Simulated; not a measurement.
# PtS2: varying the input, part 2 of 2

Aim: change settings of a sound input for PtS2 at random, sound and unsound, see how each run ends, and step back from each failure until it runs.

DFT PBE, scalar-relativistic, plane waves, PAW for the reference; the trials change it, as their inputs show.

These settings were drawn at random to show what each does; none of the numbers is a converged property of the crystal.

The input of step 2, to which the differences refer:

```yaml
crystal:
  lattice:
    - [3.5431994758, 0.0, 0.0]
    - [-1.7715997379, 3.0685007567, 0.0]
    - [0.0, 0.0, 5.0388]
  atoms:
    - { symbol: Pt, position: [0.0, 0.0, 0.0] }
    - { symbol: S, position: [0.3333333333, 0.6666666667, 0.25] }
    - { symbol: S, position: [0.6666666667, 0.3333333333, 0.75] }
basis:
  ecutwfc: 420
kpoints:
  mp_grid: { grid: [6, 6, 4] }
hamiltonian:
  xc: pbe
scf:
  occupations: { method: gaussian, width: 0.1 }
output:
  forces: true
  stress: true
  eigenvalues: true
```

**9. Trial 5**

The COD entry's cell or inner coordinates are ideal or old and differ from later refinements, so a difference from it is no clean test against experiment.

input.yaml, as its differences from that of step 2:

```diff
@@ -2,5 +2,5 @@
   lattice:
-    - [3.5431994758, 0.0, 0.0]
-    - [-1.7715997379, 3.0685007567, 0.0]
-    - [0.0, 0.0, 5.0388]
+    - [3.543199475789, 0.0, 0.0]
+    - [-1.771599737895, 3.068500756709, 0.0]
+    - [1.771599737895, 3.068500756709, 0.0]
   atoms:
@@ -17,2 +17,3 @@
   occupations: { method: gaussian, width: 0.1 }
+  max_iter: 61
 output:
```

Command:

```sh
> dft run input.yaml --threads 1 --pin off --max-ram 1331MiB --backend cpu --events-out ev --progress --plain --runs-dir out
```

Output:

```text
Error: invalid value for `crystal.lattice`: the lattice is degenerate (Ω = 0 Å³): its volume is under 1e-10 Å³
```

Run time: 0.05 s. Hardware: 1 thread, shared host; peak memory 0.06 GiB.

The program refuses the input.

With the structure set back no drawn change is left, and the reference run shows that this converges.

**10. Trial 6**

input.yaml, as its differences from that of step 2:

```diff
@@ -12,3 +12,3 @@
 kpoints:
-  mp_grid: { grid: [6, 6, 4] }
+  mp_grid: { grid: [6, 6, 4], shift: [0.48, 0.69, 0.48] }
 hamiltonian:
```

Command:

```sh
> dft run input.yaml --threads 1 --pin off --max-ram 1331MiB --backend cpu --events-out ev --progress --plain --runs-dir out
```

Output:

```text
Warning: crystal.symmetry: narrowed to the stabiliser of the k-point mesh — unitary ops 12 → 2; excluded 10 operations that carry the 6×6×4 mesh (shift [0.48, 0.69, 0.48]) neither onto itself nor onto its reverse (the run samples exactly the mesh kpoints.mp_grid names, as under crystal.symmetry.detect: false, and its converged state has the mesh's symmetry, not the crystal's; ε∞, the Born charges and the force constants of a linear response (`dielectric:` by the response, `phonons.method: dfpt`) are averaged over those of the crystal's operations that the state keeps within a tolerance, where `mesh_tensors`, `unaveraged_element` or `gamma_mean_max_change_ev_ang2` stands beside them; a row that `dielectric.field_direction` solves alone is averaged likewise, with nothing beside)
Warning: RAYON_NUM_THREADS=1 ignored (pool sized by the plan → 1); use --threads N
Engine: dft, aarch64-unknown-linux-gnu
Pseudopotentials: kind: paw
Pseudopotential: Pt, paw, valence charge 18, recommended cutoff 420 eV (normal), Pt.paw
Pseudopotential: S, paw, valence charge 6, recommended cutoff 420 eV (normal), S.paw
Functional definition: PBE
  parameter kappa = 0.804
  parameter beta = 0.06672455060314922
  exchange = pbe_x(kappa = kappa, mu = beta*pi^2/3)
  correlation = pbe_c(beta = beta)
Crystal: 3 atoms, lattice volume = 54.783 Å³
Basis set: ecut = 420 eV, 1043 PW (Γ), exchange–correlation on 48×48×72 points (8 copies of the dense FFT grid, shifted against one another)
Bands: 19, of which v1, the nominal top of the filled ones, is band 15 counted from 1 (14 counted from 0)
Symmetry: 2 space group operations
k-points: 144
Non-local potential: Pt, projectors of the file, l = 0: 3, l = 1: 2, l = 2: 2, l = 3: 1
Non-local potential: S, projectors of the file, l = 0: 2, l = 1: 2, l = 2: 2
PAW form: soft (Blöchl's): semilocal exchange-correlation on the pseudo side does not see the compensation charge
PAW one-centre angular grid: Pt, 590 points (default); XC on 64 Gauss nodes
PAW one-centre angular grid: S, 110 points (default); XC on 64 Gauss nodes
Initial density: superposition of atomic densities (neutral atoms: chi_scale 0, normalization atom), corrected by the library's trained network
Initial wavefunctions: pseudopotential atomic-orbital guess
Functional: x = pbe(κ = 0.804, μ = 0.2195149727645171), c = pbe(β = 0.06672455060314922)
SCF iter   1: F=—  HF=-14328.160268 eV  |F-HF|=—  |Δ(HF+E_count)|=         —  Δρ=3.05e-3  dr2=2.55e-3  ethr=1.77e-3  ⟨swp⟩=5.0  Hψ=13231  notcnv=0
preconditioner: auto → Resta (q_TF=auto, 2.468 Å⁻¹)  ε∞=7.1  [insulator: Δε(μ)=0.678 eV  Ē_g=9.540 eV  σ=0.100 eV  W_gap=1.00  n_scr=20 (ndim 8)  ℏωp=23.5 eV  f_vac=0.011  D(μ)=0.00/eV (n_scr^D=0)  ε∞_Penn≈7.1]
SCF iter   2: F=—  HF=-14328.161092 eV  |F-HF|=—  |Δ(HF+E_count)|=   8.24e-4  Δρ=1.52e-3  dr2=8.69e-4  ethr=8.49e-6  ⟨swp⟩=3.0  Hψ=6210  notcnv=0
SCF iter   3: F=—  HF=-14328.161360 eV  |F-HF|=—  |Δ(HF+E_count)|=   2.69e-4  Δρ=6.27e-4  dr2=2.13e-4  ethr=2.90e-6  ⟨swp⟩=2.1  Hψ=3792  notcnv=0
SCF iter   4: F=—  HF=-14328.161355 eV  |F-HF|=—  |Δ(HF+E_count)|=   4.92e-6  Δρ=1.43e-4  dr2=8.32e-6  ethr=7.09e-7  ⟨swp⟩=2.8  Hψ=4518  notcnv=0
SCF iter   5: F=—  HF=-14328.161427 eV  |F-HF|=—  |Δ(HF+E_count)|=   7.14e-5  Δρ=4.13e-5  dr2=1.29e-6  ethr=2.77e-8  ⟨swp⟩=2.0  Hψ=3951  notcnv=0
SCF iter   6: F=—  HF=-14328.161428 eV  |F-HF|=—  |Δ(HF+E_count)|=   1.22e-6  Δρ=1.33e-5  dr2=1.30e-7  ethr=4.31e-9  ⟨swp⟩=2.0  Hψ=4232  notcnv=0
SCF iter   7: F=-14328.161428 eV  HF=-14328.161428 eV  |F-HF|=4.69e-9  |Δ(HF+E_count)|=   8.93e-8  Δρ=2.29e-6  dr2=2.59e-9  ethr=3.33e-10  ⟨swp⟩=4.9  Hψ=10847  notcnv=0
SCF 1 converged in 7 iterations: F = -14328.161428 eV  dr2 = 2.59e-9
SCF converged after 7 iterations
Free energy (F): -14328.161428 eV
Harris-Foulkes:  -14328.161428 eV  (|F-HF|=4.69e-9)
Internal energy: -14328.161428 eV  (E = F + TS)
E sigma→0 (E₀):  -14328.161428 eV
Entropy (-TS):   -0.000000 eV (-0.000 meV/atom)
Fermi energy:    11.308307 eV
--- Per-component energies (eV) ---
  E_band       = -313.909369
  E_kinetic    = 849.824131
  E_local      = -3002.151316  (includes V_loc(G=0)·N_el)
  E_nonlocal   = 255.433735
  E_hartree    = 1179.149229
  E_xc         = -455.890974
  E_vxc        = -477.644374  (∫ρ·V_xc dr)
  E_paw        = -10653.870451  (= ΣΔE_a)
  E_vpaw       = -297.668819  (= ΣTr[D̂ρ^β])
  E_aug_tail   = 0.000199  (compensation charges beyond the density's cutoff)
  E_ewald      = -2500.655980
  E_smearing   = -0.000000  (= −TS)
  E_closure    = 0.000000  (closes the sum)
  Σ components = -14328.161428   (vs F -14328.161428, Δ=0.00e0)
--- Forces (eV/Å), atoms counted from 1 ---
  atom   1  Pt     0.00000000     0.00000000     0.00000000
  atom   2  S      0.00208364    -0.00273781    -0.32601942
  atom   3  S     -0.00208364     0.00273781     0.32601942
  max |Σ_I F_I| component: 0.00e0 eV/Å
--- Stress (GPa, compression-positive) ---
        3.314291       0.001618       0.004519
        0.001618       3.322288      -0.002401
        0.004519      -0.002401       0.464124
  P = ⅓ Tr σ = 2.3669 GPa (23.669 kbar)
--- Band table (eV; the first three rows and the last of 144) ---
  k-point 0: bands = ["-88.3664", "-42.5821", "-42.5780", "-42.5239", "-3.7767", "-1.5827", "4.3960", "4.8373", "5.0300", "6.7513", "6.9658", "8.2491", "9.5023", "9.8823", "10.7981", "12.5674", "12.6247", "16.9875", "17.3636"]
  k-point 1: bands = ["-88.3664", "-42.5821", "-42.5780", "-42.5239", "-3.4561", "-2.1328", "4.4458", "4.8472", "5.6313", "6.7064", "6.9283", "8.2900", "9.1149", "9.9516", "10.8209", "12.1550", "12.8257", "17.0256", "17.6325"]
  k-point 2: bands = ["-88.3664", "-42.5821", "-42.5780", "-42.5239", "-3.4372", "-2.1627", "4.4607", "4.8604", "5.6464", "6.8102", "6.8413", "8.3374", "9.0204", "9.8791", "10.7481", "12.1369", "12.9838", "17.4065", "17.6040"]
  k-point 143: bands = ["-88.3664", "-42.5796", "-42.5773", "-42.5242", "-3.9359", "-1.5514", "4.3411", "4.7579", "4.8387", "7.0508", "7.0936", "8.5111", "9.6086", "9.9104", "10.7843", "12.5169", "13.0079", "16.5796", "17.2307"]
```

Run time: 29 s. Hardware: 1 thread of an Arm CPU, shared host; peak memory 0.38 GiB.

The run converges in 7 SCF iterations on 144 irreducible k-points: energy 1.30 meV per atom below the reference, pressure 2.37 GPa, largest force 0.326 eV/Å, gap between the k-points 0.66 eV. It warns that the mesh lowers the symmetry.

**11. Summary of the trials**

What follows sums up all 2 parts.

```
trial                                                                                                           keys drawn  first outcome                           set back  last run, energy against the reference (per atom)  its CPU time
    1  the wavefunction cutoff, the k-points, the mixing, the outputs asked, the spin settings, the grid and accuracy keys      converged                               none                                          -59.8 meV         2.5 s
    2                                                                    the band count, the SCF limits, the symmetry keys        refused  the symmetry keys, the SCF limits                                           0.00 meV         2.7 s
    3                                      the structure, the k-points, the occupations, the spin settings, the functional      converged                               none                                                n/a         1.8 s
    4                                                          the structure, the density cutoff, the task, the functional      converged                               none                                                n/a         4.3 s
    5                                                                                                        the structure        refused                      the structure                                                n/a   under 0.1 s
    6                                                                                                         the k-points      converged                               none                                          -1.30 meV          15 s
```

Of the 6 drawn inputs in this table 4 converged at once. Energies (at zero smearing) are compared only where functional, U, dispersion, potentials, charge, fields and number of atoms are the reference's. Settings here are deliberately varied, not converged.
